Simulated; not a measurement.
# C6H17FO2SiSn: one molecule under many settings, part 2 of 2

Gaussian basis; the settings change from run to run. The steps go on from the part before.

### Step 7. LC-wPBE/def2-mTZVP

Set apart from the defaults: unrestricted orbitals, atoms shaken by 0.15 Å, a grid of angular degree 47, high accuracy, the search for lower states set to light.

File in.yaml:

```yaml
crystal:
  periodic: [false, false, false]
  atoms:
    - {symbol: C, position_ang: [-0.872086, -1.520638, -3.256220]}
    - {symbol: O, position_ang: [-0.881059, -0.938090, -2.046028]}
    - {symbol: Sn, position_ang: [0.507025, -1.401302, -0.578062]}
    - {symbol: F, position_ang: [0.644992, -3.147667, -1.003465]}
    - {symbol: C, position_ang: [-0.649262, -0.954402, 1.250360]}
    - {symbol: Si, position_ang: [-0.692678, 1.217614, 1.361918]}
    - {symbol: C, position_ang: [-2.120901, 1.516774, 0.302011]}
    - {symbol: C, position_ang: [0.911999, 1.678732, 1.388549]}
    - {symbol: C, position_ang: [-1.581115, 1.163566, 3.307416]}
    - {symbol: O, position_ang: [2.147281, -0.706406, -0.950562]}
    - {symbol: C, position_ang: [2.804499, -1.107006, -1.918840]}
    - {symbol: H, position_ang: [-1.506755, -1.119489, -3.772782]}
    - {symbol: H, position_ang: [-0.306910, -2.329104, -3.382568]}
    - {symbol: H, position_ang: [0.291543, -0.614187, -3.628437]}
    - {symbol: H, position_ang: [-1.150684, -1.779437, 1.540512]}
    - {symbol: H, position_ang: [0.387242, -1.143543, 1.929425]}
    - {symbol: H, position_ang: [-2.423503, 2.622679, 0.371652]}
    - {symbol: H, position_ang: [-3.122710, 1.130136, 0.745129]}
    - {symbol: H, position_ang: [-1.344424, 1.117756, -0.665458]}
    - {symbol: H, position_ang: [1.544167, 1.563491, 0.453323]}
    - {symbol: H, position_ang: [1.480367, 1.357670, 2.289444]}
    - {symbol: H, position_ang: [0.569178, 2.933267, 1.272170]}
    - {symbol: H, position_ang: [-1.719641, 2.212013, 3.566089]}
    - {symbol: H, position_ang: [-2.535240, 0.300219, 3.491636]}
    - {symbol: H, position_ang: [-0.765480, 0.528413, 4.206571]}
    - {symbol: H, position_ang: [3.080834, -1.917578, -2.030536]}
    - {symbol: H, position_ang: [3.682898, -0.413445, -1.665495]}
    - {symbol: H, position_ang: [2.536284, -0.671065, -2.937756]}
basis:
  gaussian: {orbitals: def2-mTZVP, final_grid: {core_spheres: 20, valence_spheres: 16, degree: 47}}
magnetization: {spin_polarized: true, initial_magnetization: 0}
hamiltonian: {xc: {name: LC-wPBE}}
accuracy: high
scf: {lower_state_search: light}
output: {forces: true}
```

Command:

```console
$ dft run in.yaml --threads 11 --pin off --events-out ev --progress --plain --max-ram 166912MiB --backend cuda --devices 0, --max-vram 75GiB
```

The log of the run, shortened:

```text
Functional definition: LC-wPBE
  name "LC-wPBE"
  cite "Vydrov & Scuseria, J. Chem. Phys. 125, 234109 (2006) doi:10.1063/1.2409292"
  cite "Heyd & Scuseria, J. Chem. Phys. 120, 7274 (2004) doi:10.1063/1.1668634"
  cite "Ernzerhof & Perdew, J. Chem. Phys. 109, 3313 (1998) doi:10.1063/1.476928"
  cite "Perdew, Burke & Ernzerhof, Phys. Rev. Lett. 77, 3865 (1996) doi:10.1103/PhysRevLett.77.3865"
  parent pbe
[...]
6260 factors; integrals over basis functions are off by at most 1.9e-7 eV
1477 factors; integrals over basis functions are off by at most 1.1e-8 eV
[...]
mean field -27003.23733421 eV, -992.3506685806 hartree, gradient 6.6e-8 eV, S^2 0.000000; 1 other end points of the search recorded, 0 dependent functions left out
[...]
reference -27003.23733421 eV, -992.3506685806 hartree; 57, 57 occupied and 233, 233 virtual orbitals, 6260 factors
[...]
Atom 18 at    -1.344424     1.117756    -0.665458 Å, force    -4.081431     1.181008     1.504424 eV/Å
Atom 19 at     1.544167     1.563491     0.453323 Å, force    -0.729289    -0.098625     1.162823 eV/Å
Atom 20 at     1.480367     1.357670     2.289444 Å, force    -0.531404     0.851395    -0.589221 eV/Å
Atom 21 at     0.569178     2.933267     1.272170 Å, force     1.830596    -3.096264     1.040013 eV/Å
Atom 22 at    -1.719641     2.212013     3.566089 Å, force    -0.659638    -0.305387     0.840821 eV/Å
Atom 23 at    -2.535240     0.300219     3.491636 Å, force     2.563767     3.375525    -1.157552 eV/Å
Atom 24 at    -0.765480     0.528413     4.206571 Å, force    -2.229416     2.600137    -2.903840 eV/Å
Atom 25 at     3.080834    -1.917578    -2.030536 Å, force     4.389371   -14.876331    -1.337471 eV/Å
Atom 26 at     3.682898    -0.413445    -1.665495 Å, force     0.833725    -1.618986    -1.791601 eV/Å
Atom 27 at     2.536284    -0.671065    -2.937756 Å, force    -0.397097    -0.724000     0.850321 eV/Å
Dipole moment:     0.206809     0.666144     0.497420 e Å
```

Wall time 6 s (1 × H100 with 11 threads of AMD EPYC 7R13, shared host).

Largest force 17.408 eV/Å, dipole 4.11 D, ⟨S²⟩ 0.000.

### Step 8. wPBEh/def2-SVP

File in.yaml:

```yaml
crystal:
  periodic: [false, false, false]
  atoms:
    - {symbol: C, position_ang: [-0.633073, -1.360453, -3.335491]}
    - {symbol: O, position_ang: [-0.859911, -0.947596, -2.006660]}
    - {symbol: Sn, position_ang: [0.384806, -1.380405, -0.569973]}
    - {symbol: F, position_ang: [0.804401, -3.233234, -0.896372]}
    - {symbol: C, position_ang: [-0.421502, -0.962627, 1.323167]}
    - {symbol: Si, position_ang: [-0.740951, 0.877682, 1.623311]}
    - {symbol: C, position_ang: [-1.943062, 1.491859, 0.330178]}
    - {symbol: C, position_ang: [0.886262, 1.790530, 1.516219]}
    - {symbol: C, position_ang: [-1.479156, 1.058191, 3.334725]}
    - {symbol: O, position_ang: [2.095178, -0.489544, -0.859719]}
    - {symbol: C, position_ang: [2.950734, -0.848991, -1.921384]}
    - {symbol: H, position_ang: [-1.563028, -1.226584, -3.895230]}
    - {symbol: H, position_ang: [-0.344798, -2.415582, -3.403395]}
    - {symbol: H, position_ang: [0.143617, -0.757298, -3.821740]}
    - {symbol: H, position_ang: [-1.346500, -1.541480, 1.391853]}
    - {symbol: H, position_ang: [0.285557, -1.366972, 2.052465]}
    - {symbol: H, position_ang: [-2.123474, 2.563403, 0.451781]}
    - {symbol: H, position_ang: [-2.905462, 0.979859, 0.415127]}
    - {symbol: H, position_ang: [-1.573707, 1.323206, -0.685155]}
    - {symbol: H, position_ang: [1.382359, 1.625492, 0.555754]}
    - {symbol: H, position_ang: [1.573119, 1.459759, 2.300156]}
    - {symbol: H, position_ang: [0.732531, 2.865946, 1.640282]}
    - {symbol: H, position_ang: [-1.682446, 2.109290, 3.558038]}
    - {symbol: H, position_ang: [-2.421580, 0.511099, 3.420679]}
    - {symbol: H, position_ang: [-0.798860, 0.680248, 4.102344]}
    - {symbol: H, position_ang: [3.068762, -1.934310, -2.015573]}
    - {symbol: H, position_ang: [3.935572, -0.416287, -1.724053]}
    - {symbol: H, position_ang: [2.594623, -0.455180, -2.881344]}
basis:
  gaussian: {orbitals: def2-SVP}
hamiltonian: {xc: {name: wPBEh}}
output: {forces: true}
```

Command:

```console
$ dft run in.yaml --threads 11 --pin off --events-out ev --progress --plain --max-ram 166912MiB --backend cpu
```

The log of the run, shortened:

```text
Functional definition: wPBEh
  name "wPBEh"
  cite "Heyd, Scuseria & Ernzerhof, J. Chem. Phys. 118, 8207 (2003) doi:10.1063/1.1564060"
  cite "Krukau, Vydrov, Izmaylov & Scuseria, J. Chem. Phys. 125, 224106 (2006) doi:10.1063/1.2404663"
  cite "Heyd & Scuseria, J. Chem. Phys. 120, 7274 (2004) doi:10.1063/1.1668634"
  cite "Ernzerhof & Perdew, J. Chem. Phys. 109, 3313 (1998) doi:10.1063/1.476928"
  cite "Perdew, Burke & Ernzerhof, Phys. Rev. Lett. 77, 3865 (1996) doi:10.1103/PhysRevLett.77.3865"
  parent pbe
[...]
2654 factors; integrals over basis functions are off by at most 1.4e-3 eV
205 factors; integrals over basis functions are off by at most 2.3e-7 eV
[...]
mean field -26992.60531462 eV, -991.9599490674 hartree, gradient 3.7e-5 eV, S^2 0.000000; 0 other end points of the search recorded, 0 dependent functions left out
[...]
Atom 18 at    -1.573707     1.323206    -0.685155 Å, force     0.097261    -0.071852    -0.266346 eV/Å
Atom 19 at     1.382359     1.625492     0.555754 Å, force     0.132729    -0.072992    -0.256048 eV/Å
Atom 20 at     1.573119     1.459759     2.300156 Å, force     0.182198    -0.084054     0.205789 eV/Å
Atom 21 at     0.732531     2.865946     1.640282 Å, force    -0.036005     0.286100     0.038353 eV/Å
Atom 22 at    -1.682446     2.109290     3.558038 Å, force    -0.054541     0.276604     0.061373 eV/Å
Atom 23 at    -2.421580     0.511099     3.420679 Å, force    -0.253082    -0.142625     0.026929 eV/Å
Atom 24 at    -0.798860     0.680248     4.102344 Å, force     0.179116    -0.097374     0.208344 eV/Å
Atom 25 at     3.068762    -1.934310    -2.015573 Å, force     0.044727    -0.291958    -0.045166 eV/Å
Atom 26 at     3.935572    -0.416287    -1.724053 Å, force     0.285606     0.104445     0.007628 eV/Å
Atom 27 at     2.594623    -0.455180    -2.881344 Å, force    -0.049291     0.095451    -0.289182 eV/Å
Dipole moment:    -0.111342     0.280181     0.195680 e Å
```

Wall time 4.1 s (11 threads of AMD EPYC 7R13, shared host).

Largest force 0.656 eV/Å, dipole 1.73 D.

### Step 9. B2PLYP/STO-3G

This run has coordinates scaled by 1.05, high accuracy.

File in.yaml:

```yaml
crystal:
  periodic: [false, false, false]
  atoms:
    - {symbol: C, position_ang: [-0.664727, -1.428476, -3.502266]}
    - {symbol: O, position_ang: [-0.902907, -0.994976, -2.106993]}
    - {symbol: Sn, position_ang: [0.404046, -1.449425, -0.598471]}
    - {symbol: F, position_ang: [0.844621, -3.394896, -0.941190]}
    - {symbol: C, position_ang: [-0.442577, -1.010758, 1.389325]}
    - {symbol: Si, position_ang: [-0.777999, 0.921566, 1.704477]}
    - {symbol: C, position_ang: [-2.040215, 1.566452, 0.346687]}
    - {symbol: C, position_ang: [0.930576, 1.880056, 1.592030]}
    - {symbol: C, position_ang: [-1.553114, 1.111101, 3.501461]}
    - {symbol: O, position_ang: [2.199937, -0.514021, -0.902705]}
    - {symbol: C, position_ang: [3.098270, -0.891440, -2.017454]}
    - {symbol: H, position_ang: [-1.641180, -1.287913, -4.089992]}
    - {symbol: H, position_ang: [-0.362038, -2.536361, -3.573564]}
    - {symbol: H, position_ang: [0.150798, -0.795163, -4.012827]}
    - {symbol: H, position_ang: [-1.413825, -1.618554, 1.461446]}
    - {symbol: H, position_ang: [0.299834, -1.435321, 2.155088]}
    - {symbol: H, position_ang: [-2.229647, 2.691573, 0.474370]}
    - {symbol: H, position_ang: [-3.050735, 1.028852, 0.435883]}
    - {symbol: H, position_ang: [-1.652392, 1.389367, -0.719413]}
    - {symbol: H, position_ang: [1.451477, 1.706767, 0.583542]}
    - {symbol: H, position_ang: [1.651775, 1.532747, 2.415164]}
    - {symbol: H, position_ang: [0.769157, 3.009243, 1.722296]}
    - {symbol: H, position_ang: [-1.766568, 2.214754, 3.735940]}
    - {symbol: H, position_ang: [-2.542659, 0.536654, 3.591713]}
    - {symbol: H, position_ang: [-0.838803, 0.714260, 4.307461]}
    - {symbol: H, position_ang: [3.222200, -2.031026, -2.116352]}
    - {symbol: H, position_ang: [4.132351, -0.437102, -1.810255]}
    - {symbol: H, position_ang: [2.724354, -0.477939, -3.025412]}
basis:
  gaussian: {orbitals: STO-3G}
hamiltonian: {xc: {name: B2PLYP}}
accuracy: high
```

Launched as before.

The log of the run, shortened:

```text
Functional definition: B2PLYP
  name "B2PLYP"
  cite "Grimme, J. Chem. Phys. 124, 034108 (2006) doi:10.1063/1.2148954"
  cite "Becke, Phys. Rev. A 38, 3098 (1988) doi:10.1103/PhysRevA.38.3098"
  cite "Lee, Yang & Parr, Phys. Rev. B 37, 785 (1988) doi:10.1103/PhysRevB.37.785"
[...]
2277 factors; integrals over basis functions are off by at most 3.8e-8 eV
[...]
mean field -183207.59115850 eV, -6732.7547925094 hartree, gradient 2.6e-8 eV, S^2 0.000000; 0 other end points of the search recorded, 0 dependent functions left out
32 core orbitals not correlated: weight in the atoms' cores, before any rotation towards them, 0.999 or more for the frozen orbitals, at most 0.000 for the correlated occupied ones
reference -183207.59119818 eV, -6732.7547939674 hartree; 39, 39 occupied and 27, 27 virtual orbitals, 2277 factors
second order -18.64879149 eV of doubles, -0.00000000 eV of singles
Total energy: -183212.62637188 eV, -6732.9398331880 hartree
```

Wall time 3.5 s (11 threads of AMD EPYC 7R13, shared host).

### Step 10. The runs in one table

| level | charge | multiplicity | geometry | functions | energy (eV) | time |
| --- | --- | --- | --- | --- | --- | --- |
| LC-wPBE/def2-SVP | -1 | 2 | relaxed | 255 | -27020.784 | 7 s |
| B2PLYP/def2-TZVPP | 0 | 1 | relaxed | 609 | -27009.047 | 11 s |
| B97M-V/def2-SVP | 0 | 1 | relaxed | 255 | -27026.605 | 7.5 s |
| PBE0-DH/def2-TZVPD | 0 | 1 | shaken, point charge | 594 | -27002.304 | 3.7 s |
| RPBE/def2-SVPD | 0 | 1 | relaxed | 381 | -27032.695 | 2.4 s |
| LC-wPBE/def2-mTZVP | 0 | 1 | shaken | 290 | -27003.237 | 6 s |
| wPBEh/def2-SVP | 0 | 1 | relaxed | 255 | -26992.605 | 4.1 s |
| B2PLYP/STO-3G | 0 | 1 | scaled | 98 | -183212.626 | 3.5 s |

### Step 11. Outcome

The summary covers parts 1 to 2.

| quantity | value |
| --- | --- |
| runs | 8 |
| quickest | RPBE/def2-SVPD, 2.4 s |
| slowest | B2PLYP/def2-TZVPP, 11 s |
| spread of total energies, same state and geometry | 40.1 eV |
| dipole, same state and geometry | 1.73 to 2.16 D |

What this shows: Run time spans a factor of 5, from RPBE/def2-SVPD to B2PLYP/def2-TZVPP. The jobs differ in tasks and options as well as level. The totals spread over 40 eV; they can't be compared across methods or bases. Some of these runs are scalar-relativistic and others not, which shifts the totals of all-electron atoms past neon by eV; core potentials, where a basis has them, take the core out of the total altogether. At the PBE0-D4/def2-TZVP geometry and in the same state, runs without warnings or point charges leave forces up to 1.66 eV/Å (RPBE/def2-SVPD), against 17.4 eV/Å where the atoms were moved. At that geometry and state the dipole changes by 25 % between the lowest and highest value.
